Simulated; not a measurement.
# C2H5NSi: a spread of methods and bases

How do the results and run time of C2H5NSi respond when the settings are drawn wide?

The runs use an electronic-structure code, Gaussian basis; the settings change from run to run.

## Step 1: The geometry

An earlier PBE0-D4 in a triple-zeta def2 set relaxation fixed the geometry.

9 atoms, charge 0, spin multiplicity 1.

Atoms are counted from 1 here; the program's logs count them from 0.

Bond lengths: N1–C2 1.215 Å, N1–H5 1.016 Å, C2–C3 1.307 Å, C3–Si4 1.849 Å, C3–H6 1.086 Å, Si4–H7 1.485 Å, Si4–H8 1.487 Å, Si4–H9 1.488 Å. Angles: C2–N1–H5 117.8°, N1–C2–C3 174.1°, C2–C3–Si4 121.0°, C2–C3–H6 117.6°, Si4–C3–H6 121.5°, C3–Si4–H7 108.6°, C3–Si4–H8 110.9°, C3–Si4–H9 110.8°, H7–Si4–H8 109.5°, H7–Si4–H9 109.4°, H8–Si4–H9 107.7°.

## Step 2: B2PLYP/def2-TZVP

Contents of in.yaml:

```yaml
crystal:
  periodic: [false, false, false]
  atoms:
    - {symbol: N, position_ang: [0.336327, 0.852558, -2.253733]}
    - {symbol: C, position_ang: [0.485740, 0.660269, -1.063641]}
    - {symbol: C, position_ang: [0.690758, 0.331455, 0.184885]}
    - {symbol: Si, position_ang: [-0.445944, -0.834161, 1.061496]}
    - {symbol: H, position_ang: [-0.241366, 1.638155, -2.537959]}
    - {symbol: H, position_ang: [1.547733, 0.771094, 0.685734]}
    - {symbol: H, position_ang: [-1.518649, -1.245716, 0.121185]}
    - {symbol: H, position_ang: [0.290326, -2.037141, 1.533310]}
    - {symbol: H, position_ang: [-1.056523, -0.182914, 2.251621]}
basis:
  gaussian: {orbitals: def2-TZVP}
hamiltonian: {xc: {name: B2PLYP}}
```

Launch:

```sh
$ dft run in.yaml --threads 2 --pin off --events-out ev --progress --plain --max-ram 4352MiB
```

The log of the run:

```text
Functional definition: B2PLYP
  name "B2PLYP"
  cite "Grimme, J. Chem. Phys. 124, 034108 (2006) doi:10.1063/1.2148954"
  cite "Becke, Phys. Rev. A 38, 3098 (1988) doi:10.1103/PhysRevA.38.3098"
  cite "Lee, Yang & Parr, Phys. Rev. B 37, 785 (1988) doi:10.1103/PhysRevB.37.785"
  parameter a = 0.53
  parameter c = 0.27
  exchange = (1 - a)*b88_x + a*exact_x
  correlation = (1 - c)*lyp_c + c*(mp2_os + mp2_ss)
1057 factors; integrals over basis functions are off by at most 1.1e-3 eV
mean field evaluation 1: about -11507.1545 eV, gradient 4.3e1 eV
mean field evaluation 2: about -11507.2919 eV, gradient 4.3e1 eV
mean field evaluation 4: about -11511.2023 eV, gradient 4.8e0 eV
mean field evaluation 8: about -11511.2568 eV, gradient 4.4e-1 eV
mean field evaluation 16: about -11511.2575 eV, gradient 1.4e-4 eV
mean field -11511.25748048 eV, -423.0309097969 hartree, gradient 9.0e-6 eV, S^2 0.000000; 0 other end points of the search recorded, 0 dependent functions left out
8 core orbitals not correlated: weight in the atoms' cores, before any rotation towards them, 1.000 or more for the frozen orbitals, at most 0.000 for the correlated occupied ones
reference -11511.25764388 eV, -423.0309158018 hartree; 11, 11 occupied and 141, 141 virtual orbitals, 1057 factors
second order -20.84503396 eV of doubles, -0.00000000 eV of singles
Total energy: -11516.88580305 eV, -423.2377468364 hartree
```

It took 4 s on 2 threads of Arm Neoverse V1, shared host.

## Step 3: r2SCAN50/6-31G

Options: charge +1, multiplicity 2, D3(BJ) with three-body dispersion.

Edit in.yaml of step 2 so:

```diff
@@ -13,3 +13,6 @@
 basis:
-  gaussian: {orbitals: def2-TZVP}
-hamiltonian: {xc: {name: B2PLYP}}
+  gaussian: {orbitals: 6-31G}
+total_charge: 1
+magnetization: {spin_polarized: true, initial_magnetization: 1}
+hamiltonian: {xc: {name: r2SCAN50}, dispersion: d3bjatm}
+output: {forces: true}
```

The command is unchanged.

The log of the run:

```text
Functional definition: r2SCAN50
  name "r2SCAN50"
  cite "Bursch, Neugebauer, Ehlert & Grimme, J. Chem. Phys. 156, 134105 (2022) doi:10.1063/5.0086040"
  cite "Furness, Kaplan, Ning, Perdew & Sun, J. Phys. Chem. Lett. 11, 8208 (2020) doi:10.1021/acs.jpclett.0c02405"
  cite "Furness, Kaplan, Ning, Perdew & Sun, J. Phys. Chem. Lett. 11, 9248 (2020) doi:10.1021/acs.jpclett.0c03077"
  parent r2scan
  parameter a = 0.5
  parameter k0 = 0.174
  parameter k1 = 0.065
  parameter a1 = 4.9479
  exchange = (1 - a)*r2scan_x(k0 = k0, k1 = k1, a1 = a1) + a*exact_x
  correlation = r2scan_c
686 factors; integrals over basis functions are off by at most 2.2e-4 eV
mean field evaluation 1: about -11499.1198 eV, gradient 3.3e1 eV
mean field evaluation 2: about -11498.6674 eV, gradient 3.7e1 eV
mean field evaluation 4: about -11505.4395 eV, gradient 2.6e0 eV
mean field evaluation 8: about -11505.5669 eV, gradient 3.2e-1 eV
mean field evaluation 16: about -11505.5736 eV, gradient 2.6e-3 eV
mean field -11505.57362993 eV, -422.8220321420 hartree, gradient 4.0e-5 eV, S^2 0.801454; 0 other end points of the search recorded, 0 dependent functions left out
the calculation of the forces begins
reference -11505.57363504 eV, -422.8220323299 hartree; 19, 18 occupied and 31, 32 virtual orbitals, 686 factors
Total energy: -11505.63621691 eV, -422.8243321711 hartree
Atom 0 at     0.336327     0.852558    -2.253733 Å, force    -0.719164     0.935224     4.200754 eV/Å
Atom 1 at     0.485740     0.660269    -1.063641 Å, force     0.246518     0.049010    -4.872775 eV/Å
Atom 2 at     0.690758     0.331455     0.184885 Å, force     1.349517     0.254960     1.571360 eV/Å
Atom 3 at    -0.445944    -0.834161     1.061496 Å, force    -1.620562    -1.614248     1.201659 eV/Å
Atom 4 at    -0.241366     1.638155    -2.537959 Å, force     0.148890    -0.199489    -1.756010 eV/Å
Atom 5 at     1.547733     0.771094     0.685734 Å, force    -0.084301    -0.066125     0.074139 eV/Å
Atom 6 at    -1.518649    -1.245716     0.121185 Å, force     0.171154     0.169355    -0.121624 eV/Å
Atom 7 at     0.290326    -2.037141     1.533310 Å, force     0.288459     0.194290    -0.166053 eV/Å
Atom 8 at    -1.056523    -0.182914     2.251621 Å, force     0.219489     0.277025    -0.131449 eV/Å
Dipole moment:     0.137581     0.636156    -0.300005 e Å
```

Wall time 3.8 s (2 threads of Arm Neoverse V1, shared host).

Largest force 4.879 eV/Å, ⟨S²⟩ 0.801.

## Step 4: B2PLYP/cc-pVTZ-DK

Set apart from the defaults: high accuracy, the search for lower states set to full.

Edit in.yaml of step 3 so:

```diff
@@ -13,6 +13,6 @@
 basis:
-  gaussian: {orbitals: 6-31G}
-total_charge: 1
-magnetization: {spin_polarized: true, initial_magnetization: 1}
-hamiltonian: {xc: {name: r2SCAN50}, dispersion: d3bjatm}
+  gaussian: {orbitals: cc-pVTZ-DK}
+hamiltonian: {xc: {name: B2PLYP}}
+accuracy: high
+scf: {lower_state_search: full}
 output: {forces: true}
```

Launched as before.

The log of the run:

```text
Functional definition: B2PLYP
  name "B2PLYP"
  cite "Grimme, J. Chem. Phys. 124, 034108 (2006) doi:10.1063/1.2148954"
  cite "Becke, Phys. Rev. A 38, 3098 (1988) doi:10.1103/PhysRevA.38.3098"
  cite "Lee, Yang & Parr, Phys. Rev. B 37, 785 (1988) doi:10.1103/PhysRevB.37.785"
  parameter a = 0.53
  parameter c = 0.27
  exchange = (1 - a)*b88_x + a*exact_x
  correlation = (1 - c)*lyp_c + c*(mp2_os + mp2_ss)
3394 factors; integrals over basis functions are off by at most 1.7e-8 eV
mean field evaluation 1: about -11525.4754 eV, gradient 4.2e1 eV
mean field evaluation 2: about -11525.6551 eV, gradient 4.2e1 eV
mean field evaluation 4: about -11529.2454 eV, gradient 5.0e0 eV
mean field evaluation 8: about -11529.3046 eV, gradient 4.7e-1 eV
mean field evaluation 16: about -11529.3053 eV, gradient 1.2e-4 eV
mean field -11529.30533850 eV, -423.6941563460 hartree, gradient 4.2e-8 eV, S^2 0.000000; 0 other end points of the search recorded, 0 dependent functions left out
8 core orbitals not correlated: weight in the atoms' cores, before any rotation towards them, 1.000 or more for the frozen orbitals, at most 0.000 for the correlated occupied ones
reference -11529.30536745 eV, -423.6941574098 hartree; 11, 11 occupied and 175, 175 virtual orbitals, 3394 factors
second order -21.34962807 eV of doubles, -0.00000000 eV of singles
the calculation of the forces begins
Total energy: -11535.06976703 eV, -423.9059951871 hartree
Relativity: scalar
Atom 0 at     0.336327     0.852558    -2.253733 Å, force    -0.081762     0.094678    -0.499804 eV/Å
Atom 1 at     0.485740     0.660269    -1.063641 Å, force     0.035599     0.040371     0.234496 eV/Å
Atom 2 at     0.690758     0.331455     0.184885 Å, force     0.203676     0.051040     0.212703 eV/Å
Atom 3 at    -0.445944    -0.834161     1.061496 Å, force    -0.139254    -0.159957     0.142490 eV/Å
Atom 4 at    -0.241366     1.638155    -2.537959 Å, force     0.027179    -0.033242     0.014016 eV/Å
Atom 5 at     1.547733     0.771094     0.685734 Å, force    -0.093287    -0.044780    -0.061729 eV/Å
Atom 6 at    -1.518649    -1.245716     0.121185 Å, force     0.071099     0.024351     0.069178 eV/Å
Atom 7 at     0.290326    -2.037141     1.533310 Å, force    -0.061986     0.081670    -0.028781 eV/Å
Atom 8 at    -1.056523    -0.182914     2.251621 Å, force     0.038737    -0.054130    -0.082569 eV/Å
Dipole moment:    -0.074527     0.291578     0.046056 e Å
```

Run time: 51 s. Hardware: 2 threads of Arm Neoverse V1, shared host; peak memory 1 GiB.

Largest force 0.515 eV/Å, dipole 1.46 D.

## Step 5: LC-wPBE/def2-SVPD

This run has charge -1, multiplicity 2, the search for lower states set to off.

Edit in.yaml of step 4 so:

```diff
@@ -13,6 +13,7 @@
 basis:
-  gaussian: {orbitals: cc-pVTZ-DK}
-hamiltonian: {xc: {name: B2PLYP}}
-accuracy: high
-scf: {lower_state_search: full}
+  gaussian: {orbitals: def2-SVPD}
+total_charge: -1
+magnetization: {spin_polarized: true, initial_magnetization: 1}
+hamiltonian: {xc: {name: LC-wPBE}}
+scf: {lower_state_search: off}
 output: {forces: true}
```

Same command.

The log of the run:

```text
Functional definition: LC-wPBE
  name "LC-wPBE"
  cite "Vydrov & Scuseria, J. Chem. Phys. 125, 234109 (2006) doi:10.1063/1.2409292"
  cite "Heyd & Scuseria, J. Chem. Phys. 120, 7274 (2004) doi:10.1063/1.1668634"
  cite "Ernzerhof & Perdew, J. Chem. Phys. 109, 3313 (1998) doi:10.1063/1.476928"
  cite "Perdew, Burke & Ernzerhof, Phys. Rev. Lett. 77, 3865 (1996) doi:10.1103/PhysRevLett.77.3865"
  parent pbe
  parameter omega = 0.4/bohr
  exchange = pbe_x_sr(omega) + exact_x_lr(omega)
  correlation = pbe_c
these checks for a lower state are left out or cut short: stability, starts, cluster_reference, orbital_swaps, neighbouring_geometries, increment
1061 factors; their error is unknown
543 factors; integrals over basis functions are off by at most 1.9e-5 eV
mean field evaluation 1: about -11508.3811 eV, gradient 1.7e1 eV
mean field evaluation 2: about -11509.1681 eV, gradient 1.4e1 eV
mean field evaluation 4: about -11509.9790 eV, gradient 1.3e0 eV
mean field evaluation 8: about -11510.0109 eV, gradient 2.5e-1 eV
mean field evaluation 16: about -11509.9772 eV, gradient 9.7e-3 eV
mean field evaluation 32: about -11509.9772 eV, gradient 1.8e-4 eV
mean field -11509.97721796 eV, -422.9838610174 hartree, gradient 5.8e-6 eV, S^2 0.758322; 0 other end points of the search recorded, 0 dependent functions left out
the calculation of the forces begins
reference -11509.97721798 eV, -422.9838610179 hartree; 20, 19 occupied and 104, 105 virtual orbitals, 1061 factors
Total energy: -11509.97721798 eV, -422.9838610179 hartree
Atom 0 at     0.336327     0.852558    -2.253733 Å, force    -1.080595     1.554899    -6.178024 eV/Å
Atom 1 at     0.485740     0.660269    -1.063641 Å, force     0.448056    -1.116297     4.690936 eV/Å
Atom 2 at     0.690758     0.331455     0.184885 Å, force    -0.649006    -0.346870     0.047572 eV/Å
Atom 3 at    -0.445944    -0.834161     1.061496 Å, force     0.721872     0.691537    -0.458708 eV/Å
Atom 4 at    -0.241366     1.638155    -2.537959 Å, force     0.232878    -0.256629    -0.089501 eV/Å
Atom 5 at     1.547733     0.771094     0.685734 Å, force     0.991768     0.304199     1.120477 eV/Å
Atom 6 at    -1.518649    -1.245716     0.121185 Å, force    -0.216740    -0.178332     0.045162 eV/Å
Atom 7 at     0.290326    -2.037141     1.533310 Å, force    -0.080266    -0.535593     0.341130 eV/Å
Atom 8 at    -1.056523    -0.182914     2.251621 Å, force    -0.367967    -0.116914     0.480956 eV/Å
Dipole moment:    -0.281316     0.035371     0.286383 e Å
Checks for a lower state left out: stability, starts, cluster_reference, orbital_swaps, neighbouring_geometries, increment
```

Wall time 4.8 s (2 threads of Arm Neoverse V1, shared host).

Largest force 6.462 eV/Å, ⟨S²⟩ 0.758.

## Step 6: wB97X/x2c-TZVPPall

Options: a point charge of 2.00 e beside it, the search for lower states set to light.

Edit in.yaml of step 5 so:

```diff
@@ -13,7 +13,4 @@
 basis:
-  gaussian: {orbitals: def2-SVPD}
-total_charge: -1
-magnetization: {spin_polarized: true, initial_magnetization: 1}
-hamiltonian: {xc: {name: LC-wPBE}}
-scf: {lower_state_search: off}
-output: {forces: true}
+  gaussian: {orbitals: x2c-TZVPPall, point_charges: [{charge: 2.00, position_ang: [4.215, -0.719, -0.422]}]}
+hamiltonian: {xc: {name: wB97X}}
+scf: {lower_state_search: light}
```

The command is unchanged.

The log of the run:

```text
Functional definition: wB97X
  name "wB97X"
  cite "Chai & Head-Gordon, J. Chem. Phys. 128, 084106 (2008) doi:10.1063/1.2834918"
  cite "Becke, J. Chem. Phys. 107, 8554 (1997) doi:10.1063/1.475007"
  parameter omega = 0.3/bohr
  parameter cx = 0.157706
  parameter cx1 = 0.726479
  parameter cx2 = 1.04760
  parameter cx3 = -5.70635
  parameter cx4 = 13.2794
  parameter css1 = -4.33879
  parameter css2 = 18.2308
  parameter css3 = -31.7430
  parameter css4 = 17.2901
  parameter cos1 = 2.37031
  parameter cos2 = -11.3995
  parameter cos3 = 6.58405
  parameter cos4 = -3.78132
  # The coefficients of nought are those of the uniform gas.
  exchange = spin_sum(e_x_unif_sr(omega)*poly(b97_u_x, 1 - cx, cx1, cx2, cx3, cx4)) + cx*exact_x_sr(omega)
      + exact_x_lr(omega)
  correlation = spin_sum(e_c_pw_same_spin*poly(b97_u_same, 1, css1, css2, css3, css4))
      + integral(e_c_pw_opposite_spin*poly(b97_u_opposite, 1, cos1, cos2, cos3, cos4))
1112 factors; their error is unknown
265 factors; integrals over basis functions are off by at most 1.0e-5 eV
mean field evaluation 1: about -11537.5023 eV, gradient 4.1e1 eV
mean field evaluation 2: about -11539.4187 eV, gradient 3.1e1 eV
mean field evaluation 4: about -11541.2365 eV, gradient 2.6e0 eV
mean field evaluation 8: about -11541.2516 eV, gradient 7.9e-2 eV
mean field evaluation 16: about -11541.2572 eV, gradient 5.8e-5 eV
mean field -11541.25717737 eV, -424.1333783234 hartree, gradient 6.0e-5 eV, S^2 0.000000; 0 other end points of the search recorded, 0 dependent functions left out
reference -11541.25714377 eV, -424.1333770886 hartree; 19, 19 occupied and 186, 186 virtual orbitals, 1112 factors
Total energy: -11541.25714377 eV, -424.1333770886 hartree
Relativity: scalar
```

It took 8.5 s on 2 threads of Arm Neoverse V1, shared host.

## Step 7: r2SCANh/def2-SVPD

Options: atoms shaken by 0.03 Å, D3(BJ) with three-body dispersion.

Contents of in.yaml:

```yaml
crystal:
  periodic: [false, false, false]
  atoms:
    - {symbol: N, position_ang: [0.345168, 0.858014, -2.216279]}
    - {symbol: C, position_ang: [0.469716, 0.640187, -1.052216]}
    - {symbol: C, position_ang: [0.707782, 0.337471, 0.176427]}
    - {symbol: Si, position_ang: [-0.493727, -0.866168, 1.076146]}
    - {symbol: H, position_ang: [-0.235712, 1.674911, -2.565955]}
    - {symbol: H, position_ang: [1.540983, 0.750670, 0.658383]}
    - {symbol: H, position_ang: [-1.488846, -1.295480, 0.121079]}
    - {symbol: H, position_ang: [0.237694, -2.025373, 1.527790]}
    - {symbol: H, position_ang: [-1.058225, -0.195860, 2.254036]}
basis:
  gaussian: {orbitals: def2-SVPD}
hamiltonian: {xc: {name: r2SCANh}, dispersion: d3bjatm}
output: {forces: true}
```

Same command.

The log of the run:

```text
Functional definition: r2SCANh
  name "r2SCANh"
  cite "Bursch, Neugebauer, Ehlert & Grimme, J. Chem. Phys. 156, 134105 (2022) doi:10.1063/5.0086040"
  cite "Furness, Kaplan, Ning, Perdew & Sun, J. Phys. Chem. Lett. 11, 8208 (2020) doi:10.1021/acs.jpclett.0c02405"
  cite "Furness, Kaplan, Ning, Perdew & Sun, J. Phys. Chem. Lett. 11, 9248 (2020) doi:10.1021/acs.jpclett.0c03077"
  parent r2scan
  parameter a = 0.1
  parameter k0 = 0.174
  parameter k1 = 0.065
  parameter a1 = 4.9479
  exchange = (1 - a)*r2scan_x(k0 = k0, k1 = k1, a1 = a1) + a*exact_x
  correlation = r2scan_c
1061 factors; their error is unknown
mean field evaluation 1: about -11507.9870 eV, gradient 4.7e1 eV
mean field evaluation 2: about -11505.6920 eV, gradient 5.5e1 eV
mean field evaluation 4: about -11513.2879 eV, gradient 4.7e0 eV
mean field evaluation 8: about -11513.3357 eV, gradient 2.1e-1 eV
mean field evaluation 16: about -11513.3358 eV, gradient 9.3e-6 eV
mean field -11513.33578503 eV, -423.1072860806 hartree, gradient 9.3e-6 eV, S^2 0.000000; 0 other end points of the search recorded, 0 dependent functions left out
the calculation of the forces begins
reference -11513.33579635 eV, -423.1072864966 hartree; 19, 19 occupied and 105, 105 virtual orbitals, 1061 factors
Total energy: -11513.38683941 eV, -423.1091622944 hartree
Atom 0 at     0.345168     0.858014    -2.216279 Å, force    -1.362435     1.670699    -3.587748 eV/Å
Atom 1 at     0.469716     0.640187    -1.052216 Å, force     0.295001     0.327901     0.944758 eV/Å
Atom 2 at     0.707782     0.337471     0.176427 Å, force    -1.922033    -1.938178     1.483221 eV/Å
Atom 3 at    -0.493727    -0.866168     1.076146 Å, force     1.215059     1.349802    -0.473819 eV/Å
Atom 4 at    -0.235712     1.674911    -2.565955 Å, force     0.935039    -1.334467     0.677802 eV/Å
Atom 5 at     1.540983     0.750670     0.658383 Å, force     1.385241     0.694231     0.820063 eV/Å
Atom 6 at    -1.488846    -1.295480     0.121079 Å, force    -0.703545    -0.143662    -0.505861 eV/Å
Atom 7 at     0.237694    -2.025373     1.527790 Å, force     0.472664    -0.781626     0.347272 eV/Å
Atom 8 at    -1.058225    -0.195860     2.254036 Å, force    -0.314990     0.155299     0.294311 eV/Å
Dipole moment:    -0.127523     0.249548     0.076796 e Å
```

Run time: 4 s. Hardware: 2 threads of Arm Neoverse V1, shared host.

Largest force 4.186 eV/Å, dipole 1.40 D.

## Step 8: B97M-V/pcseg-2

Contents of in.yaml:

```yaml
crystal:
  periodic: [false, false, false]
  atoms:
    - {symbol: N, position_ang: [0.336327, 0.852558, -2.253733]}
    - {symbol: C, position_ang: [0.485740, 0.660269, -1.063641]}
    - {symbol: C, position_ang: [0.690758, 0.331455, 0.184885]}
    - {symbol: Si, position_ang: [-0.445944, -0.834161, 1.061496]}
    - {symbol: H, position_ang: [-0.241366, 1.638155, -2.537959]}
    - {symbol: H, position_ang: [1.547733, 0.771094, 0.685734]}
    - {symbol: H, position_ang: [-1.518649, -1.245716, 0.121185]}
    - {symbol: H, position_ang: [0.290326, -2.037141, 1.533310]}
    - {symbol: H, position_ang: [-1.056523, -0.182914, 2.251621]}
basis:
  gaussian: {orbitals: pcseg-2}
hamiltonian: {xc: {name: B97M-V}}
output: {forces: true}
```

The command is unchanged.

The log of the run:

```text
Functional definition: B97M-V
  name "B97M-V"
  cite "Mardirossian & Head-Gordon, J. Chem. Phys. 142, 074111 (2015) doi:10.1063/1.4907719"
  cite "Becke, J. Chem. Phys. 107, 8554 (1997) doi:10.1063/1.475007"
  cite "Vydrov & Van Voorhis, J. Chem. Phys. 133, 244103 (2010) doi:10.1063/1.3521275"
  # Of w^i u^j: cxij and so on, Table III.
  parameter cx00 = 1.000
  parameter cx01 = 1.308
  parameter cx02 = 1.901
  parameter cx10 = 0.416
  parameter cx11 = 3.070
  parameter css00 = 1.000
  parameter css02 = -1.855
  parameter css10 = -5.668
  parameter css32 = -20.497
  parameter css42 = -20.364
  parameter cos00 = 1.000
  parameter cos01 = 1.573
  parameter cos03 = -6.298
  parameter cos10 = 2.535
  parameter cos32 = -6.427
  parameter b = 6.0
  parameter c = 0.01
  gx(w, u) = cx00 + cx01*u + cx02*u^2 + (cx10 + cx11*u)*w
  gss(w, u) = css00 + css02*u^2 + css10*w + (css32*w^3 + css42*w^4)*u^2
  gos(w, u) = cos00 + cos01*u + cos03*u^3 + cos10*w + cos32*w^3*u^2
  exchange = spin_sum(e_x_unif_s*gx(b97_w, b97_u_x))
  correlation = spin_sum(e_c_pw_mod_same_spin*gss(b97_w, b97_u_same))
      + integral(e_c_pw_mod_opposite_spin*gos(b97_w_opposite, b97_u_opposite)) + vv10(b, c)
990 factors; their error is unknown
mean field evaluation 1: about -11513.3778 eV, gradient 5.8e1 eV
mean field evaluation 2: about -11508.0927 eV, gradient 7.0e1 eV
mean field evaluation 4: about -11521.0153 eV, gradient 7.2e0 eV
mean field evaluation 8: about -11521.1410 eV, gradient 3.0e-1 eV
mean field evaluation 16: about -11521.0801 eV, gradient 3.3e-4 eV
mean field -11521.08009931 eV, -423.3918843809 hartree, gradient 2.9e-5 eV, S^2 0.000000; 0 other end points of the search recorded, 0 dependent functions left out
the calculation of the forces begins
reference -11521.08017679 eV, -423.3918872286 hartree; 19, 19 occupied and 175, 175 virtual orbitals, 990 factors
Total energy: -11521.08017679 eV, -423.3918872286 hartree
Atom 0 at     0.336327     0.852558    -2.253733 Å, force    -0.079002     0.076053    -0.003832 eV/Å
Atom 1 at     0.485740     0.660269    -1.063641 Å, force    -0.012669     0.101810     0.084910 eV/Å
Atom 2 at     0.690758     0.331455     0.184885 Å, force     0.024187    -0.012691    -0.043621 eV/Å
Atom 3 at    -0.445944    -0.834161     1.061496 Å, force     0.090399     0.069068    -0.031836 eV/Å
Atom 4 at    -0.241366     1.638155    -2.537959 Å, force     0.126559    -0.170219     0.105745 eV/Å
Atom 5 at     1.547733     0.771094     0.685734 Å, force    -0.178198    -0.094659    -0.095669 eV/Å
Atom 6 at    -1.518649    -1.245716     0.121185 Å, force     0.077322     0.026722     0.079722 eV/Å
Atom 7 at     0.290326    -2.037141     1.533310 Å, force    -0.078965     0.074598    -0.018525 eV/Å
Atom 8 at    -1.056523    -0.182914     2.251621 Å, force     0.030366    -0.070683    -0.076894 eV/Å
Dipole moment:    -0.058535     0.309654     0.040806 e Å
```

Run time: 11 s. Hardware: 2 threads of Arm Neoverse V1, shared host.

Largest force 0.237 eV/Å, dipole 1.53 D.

(Part 1 of 2 ends here.)
